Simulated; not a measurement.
# BGeH3+ (quartet): one geometry, many settings, part 2 of 2

Gaussian basis; the settings change from run to run.

**5. CCSDT(Q) on UHF/6-31G**

Input file in.yaml:

```yaml
crystal:
  periodic: [false, false, false]
  atoms:
    - {symbol: Ge, position_ang: [0.000000, 0.015295, 0.254755]}
    - {symbol: B, position_ang: [0.000000, -0.169422, -1.683611]}
    - {symbol: H, position_ang: [0.000000, 1.310352, 1.093730]}
    - {symbol: H, position_ang: [0.000000, -1.198297, 1.192594]}
    - {symbol: H, position_ang: [0.000000, 0.602851, -2.587791]}
basis:
  gaussian: {orbitals: 6-31G}
total_charge: 1
magnetization: {spin_polarized: true, initial_magnetization: 3}
correlation: {method: ccsdt_q, electrons: outside_noble_gas}
output: {forces: true}
```

Run with:

```bash
$ dft run in.yaml --threads 1 --pin off --events-out ev --progress --plain --max-ram 2393MiB
```

What it wrote:

```text
Functional definition: HF
  name "HF"
  cite "Fock, Z. Phys. 61, 126 (1930) doi:10.1007/BF01340294"
  parent pbe
  exchange = exact_x
  correlation = 0
822 factors; integrals over basis functions are off by at most 1.3e-7 eV
mean field evaluation 1: about -57167.5879 eV, gradient 8.6e0 eV
mean field evaluation 2: about -57167.6267 eV, gradient 8.6e0 eV
mean field evaluation 4: about -57168.8760 eV, gradient 1.4e0 eV
mean field evaluation 8: about -57168.9577 eV, gradient 3.2e-1 eV
mean field evaluation 16: about -57168.9706 eV, gradient 3.7e-6 eV
mean field evaluation 32: about -57168.8573 eV, gradient 2.3e0 eV
mean field evaluation 64: about -57164.0137 eV, gradient 1.1e1 eV
mean field evaluation 96: about -57166.5759 eV, gradient 1.6e-1 eV
mean field evaluation 128: about -57165.7639 eV, gradient 2.1e0 eV
mean field evaluation 160: about -57168.3651 eV, gradient 6.7e-2 eV
mean field evaluation 192: about -57165.8476 eV, gradient 7.2e-2 eV
mean field -57168.97055726 eV, -2100.9209174594 hartree, gradient 3.7e-6 eV, S^2 3.759081; 7 other end points of the search recorded, 0 dependent functions left out
determinant -57168.97055726 eV, -2100.9209174594 hartree, with singles and doubles -57171.92210347 eV, -2101.0293847817 hartree
determinant -57168.36461551 eV, -2100.8986495108 hartree, with singles and doubles -57171.11402753 eV, -2100.9996885389 hartree
determinant -57166.58211545 eV, -2100.8331438419 hartree, with singles and doubles -57169.31416688 eV, -2100.9335448798 hartree
determinant -57165.84748262 eV, -2100.8061465830 hartree, with singles and doubles -57168.56553886 eV, -2100.9060333075 hartree
15 core orbitals not correlated: weight in the atoms' cores, before any rotation towards them, 0.998 or more for the frozen orbitals, at most 0.001 for the correlated occupied ones
reference -57168.97055726 eV, -2100.9209174594 hartree; 6, 3 occupied and 23, 26 virtual orbitals, 822 factors
second order -2.11470381 eV of doubles, -0.00000000 eV of singles
cycle   1  -2.62890998 eV  change   -5.1e-1 eV  update   7.8e-2
cycle   2  -3.00051686 eV  change   -3.7e-1 eV  update   4.1e-2
cycle   3  -3.06412214 eV  change   -6.4e-2 eV  update   1.9e-2
cycle   4  -3.08131736 eV  change   -1.7e-2 eV  update   1.0e-2
cycle   5  -3.08579565 eV  change   -4.5e-3 eV  update   4.9e-3
cycle   6  -3.08560431 eV  change    1.9e-4 eV  update   2.9e-3
cycle   7  -3.08507576 eV  change    5.3e-4 eV  update   1.9e-3
cycle   8  -3.08602333 eV  change   -9.5e-4 eV  update   1.4e-3
cycle   9  -3.08616315 eV  change   -1.4e-4 eV  update   1.1e-3
cycle  10  -3.08585564 eV  change    3.1e-4 eV  update   7.7e-4
cycle  11  -3.08614732 eV  change   -2.9e-4 eV  update   5.4e-4
cycle  12  -3.08626239 eV  change   -1.2e-4 eV  update   3.1e-4
cycle  13  -3.08638238 eV  change   -1.2e-4 eV  update   1.5e-4
cycle  14  -3.08622247 eV  change    1.6e-4 eV  update   7.5e-5
cycle  15  -3.08614171 eV  change    8.1e-5 eV  update   3.2e-5
cycle  16  -3.08613539 eV  change    6.3e-6 eV  update   1.4e-5
cycle  17  -3.08614575 eV  change   -1.0e-5 eV  update   7.4e-6
cycle  18  -3.08615125 eV  change   -5.5e-6 eV  update   3.5e-6
cycle  19  -3.08615199 eV  change   -7.4e-7 eV  update   1.8e-6
cycle  20  -3.08615077 eV  change    1.2e-6 eV  update   1.1e-6
cycle  21  -3.08615004 eV  change    7.3e-7 eV  update   7.1e-7
cycle  22  -3.08614989 eV  change    1.5e-7 eV  update   4.2e-7
perturbative correction -0.00372930 eV, -0.0001370491 hartree
the calculation of the forces begins
Total energy: -57172.06043645 eV, -2101.0344684252 hartree
Atom 0 at     0.000000     0.015295     0.254755 Å, force     0.000000     2.158219     2.279305 eV/Å
Atom 1 at     0.000000    -0.169422    -1.683611 Å, force    -0.000000    -2.954897    -1.443835 eV/Å
Atom 2 at     0.000000     1.310352     1.093730 Å, force    -0.000000     0.429891    -0.230605 eV/Å
Atom 3 at     0.000000    -1.198297     1.192594 Å, force     0.000000    -1.294830    -0.298761 eV/Å
Atom 4 at     0.000000     0.602851    -2.587791 Å, force    -0.000000     1.661617    -0.306104 eV/Å
Dipole moment:    -0.000000     0.056869    -0.215243 e Å
```

Wall time 42 s (1 thread of Arm Neoverse V2, shared host); peak memory 0.6 GiB.

From the report: ⟨S²⟩ of the determinant 3.759 (pure quartet: 3.75); correlation -3.0899 eV; T1 0.028; largest double amplitude 0.11.

**6. CCSDT on UHF/cc-pVDZ**

Edit in.yaml of step 5 so:

```diff
@@ -9,6 +9,6 @@
 basis:
-  gaussian: {orbitals: 6-31G}
+  gaussian: {orbitals: cc-pVDZ, point_charges: [{charge: -0.50, position_ang: [4.671, -0.537, -0.022]}]}
 total_charge: 1
 magnetization: {spin_polarized: true, initial_magnetization: 3}
-correlation: {method: ccsdt_q, electrons: outside_noble_gas}
-output: {forces: true}
+correlation: {method: ccsdt, electrons: outside_noble_gas}
+accuracy: high
```

Launched as before.

What it wrote:

```text
Functional definition: HF
  name "HF"
  cite "Fock, Z. Phys. 61, 126 (1930) doi:10.1007/BF01340294"
  parent pbe
  exchange = exact_x
  correlation = 0
1206 factors; integrals over basis functions are off by at most 4.4e-9 eV
mean field evaluation 1: about -57177.7446 eV, gradient 9.9e0 eV
mean field evaluation 2: about -57177.7974 eV, gradient 9.9e0 eV
mean field evaluation 4: about -57179.3498 eV, gradient 2.2e0 eV
mean field evaluation 8: about -57179.5701 eV, gradient 5.5e-1 eV
mean field evaluation 16: about -57179.6126 eV, gradient 2.3e-8 eV
mean field evaluation 32: about -57176.7247 eV, gradient 1.2e1 eV
mean field evaluation 64: about -57178.8242 eV, gradient 2.1e-1 eV
mean field evaluation 96: about -57178.8091 eV, gradient 1.2e-1 eV
mean field evaluation 128: about -57176.9470 eV, gradient 3.1e-1 eV
mean field evaluation 160: about -57176.3424 eV, gradient 1.3e-1 eV
mean field -57179.61262124 eV, -2101.3120060969 hartree, gradient 1.4e-8 eV, S^2 3.757749; 6 other end points of the search recorded, 0 dependent functions left out
determinant -57179.61262124 eV, -2101.3120060969 hartree, with singles and doubles -57184.03092231 eV, -2101.4743756667 hartree
determinant -57178.80441419 eV, -2101.2823050358 hartree, with singles and doubles -57183.10682350 eV, -2101.4404156618 hartree
determinant -57176.98270500 eV, -2101.2153584578 hartree, with singles and doubles -57181.30410079 eV, -2101.3741668241 hartree
15 core orbitals not correlated: weight in the atoms' cores, before any rotation towards them, 0.999 or more for the frozen orbitals, at most 0.001 for the correlated occupied ones
reference -57179.61262124 eV, -2101.3120060969 hartree; 6, 3 occupied and 35, 38 virtual orbitals, 1206 factors
second order -3.37090591 eV of doubles, -0.00000000 eV of singles
cycle   1  -4.05133240 eV  change   -6.8e-1 eV  update   8.2e-2
cycle   2  -4.48736473 eV  change   -4.4e-1 eV  update   4.3e-2
cycle   3  -4.56981128 eV  change   -8.2e-2 eV  update   2.4e-2
cycle   4  -4.59553960 eV  change   -2.6e-2 eV  update   1.4e-2
cycle   5  -4.60211701 eV  change   -6.6e-3 eV  update   6.7e-3
cycle   6  -4.60343213 eV  change   -1.3e-3 eV  update   4.1e-3
cycle   7  -4.60434513 eV  change   -9.1e-4 eV  update   2.6e-3
cycle   8  -4.60627528 eV  change   -1.9e-3 eV  update   1.9e-3
cycle   9  -4.60597864 eV  change    3.0e-4 eV  update   1.4e-3
cycle  10  -4.60530567 eV  change    6.7e-4 eV  update   1.1e-3
cycle  11  -4.60609906 eV  change   -7.9e-4 eV  update   7.6e-4
cycle  12  -4.60659247 eV  change   -4.9e-4 eV  update   4.7e-4
cycle  13  -4.60672552 eV  change   -1.3e-4 eV  update   2.5e-4
cycle  14  -4.60641992 eV  change    3.1e-4 eV  update   1.4e-4
cycle  15  -4.60624089 eV  change    1.8e-4 eV  update   6.4e-5
cycle  16  -4.60625349 eV  change   -1.3e-5 eV  update   2.8e-5
cycle  17  -4.60627870 eV  change   -2.5e-5 eV  update   1.5e-5
cycle  18  -4.60629520 eV  change   -1.7e-5 eV  update   8.7e-6
cycle  19  -4.60629852 eV  change   -3.3e-6 eV  update   4.8e-6
cycle  20  -4.60629589 eV  change    2.6e-6 eV  update   2.8e-6
cycle  21  -4.60629441 eV  change    1.5e-6 eV  update   1.7e-6
cycle  22  -4.60629407 eV  change    3.4e-7 eV  update   1.0e-6
cycle  23  -4.60629366 eV  change    4.2e-7 eV  update   5.6e-7
cycle  24  -4.60629367 eV  change   -1.3e-8 eV  update   3.1e-7
cycle  25  -4.60629345 eV  change    2.3e-7 eV  update   1.9e-7
cycle  26  -4.60629331 eV  change    1.4e-7 eV  update   1.1e-7
cycle  27  -4.60629330 eV  change    5.6e-9 eV  update   6.7e-8
cycle  28  -4.60629330 eV  change    1.6e-9 eV  update   4.8e-8
cycle  29  -4.60629330 eV  change   4.2e-10 eV  update   3.5e-8
cycle  30  -4.60629332 eV  change   -1.6e-8 eV  update   2.9e-8
cycle  31  -4.60629332 eV  change   -7.0e-9 eV  update   1.8e-8
cycle  32  -4.60629333 eV  change   -7.4e-9 eV  update   1.1e-8
cycle  33  -4.60629333 eV  change   1.8e-10 eV  update   6.3e-9
cycle  34  -4.60629333 eV  change  -9.3e-10 eV  update   4.1e-9
cycle  35  -4.60629333 eV  change  -7.6e-10 eV  update   2.6e-9
cycle  36  -4.60629333 eV  change  -6.2e-10 eV  update   1.7e-9
cycle  37  -4.60629333 eV  change  -2.8e-10 eV  update   1.2e-9
cycle  38  -4.60629333 eV  change  -3.7e-10 eV  update  9.5e-10
Total energy: -57184.21891457 eV, -2101.4812842547 hartree
```

It took 48 s on 1 thread of Arm Neoverse V2, shared host; peak memory 0.36 GiB.

From the report: ⟨S²⟩ of the determinant 3.758 (pure quartet: 3.75); correlation -4.6063 eV; T1 0.038; largest double amplitude 0.10.

**7. All runs side by side**

```tsv
level	correlated	functions	energy (eV)	time
BCCD on ROHF/def2-SVP	outside noble gas	61	-57175.5843	2.6 s
MRCISD+Q(9,7)/STO-3G	outside noble gas	26	-56531.0751	2.4 s
BCCD(T)/STO-3G (on B3LYP orbitals)	outside noble gas	26	-56529.7202	10 s
CCSDT(Q) on UHF/6-31G	outside noble gas	44	-57172.0604	42 s
CCSDT on UHF/cc-pVDZ (beside a point charge)	outside noble gas	56	-57184.2189	48 s
```

**8. Results**

This closing draws on all 2 parts.

| quantity | value |
| --- | --- |
| runs | 5 |
| quickest | MRCISD+Q(9,7)/STO-3G, 2.4 s |
| slowest | CCSDT on UHF/cc-pVDZ (beside a point charge), 48 s |

Total energies in different bases, with other cores or another treatment of relativity can't be set against each other. CCSDT on UHF/cc-pVDZ (beside a point charge) took 20 times as long as MRCISD+Q(9,7)/STO-3G; the jobs differ in more than the method.
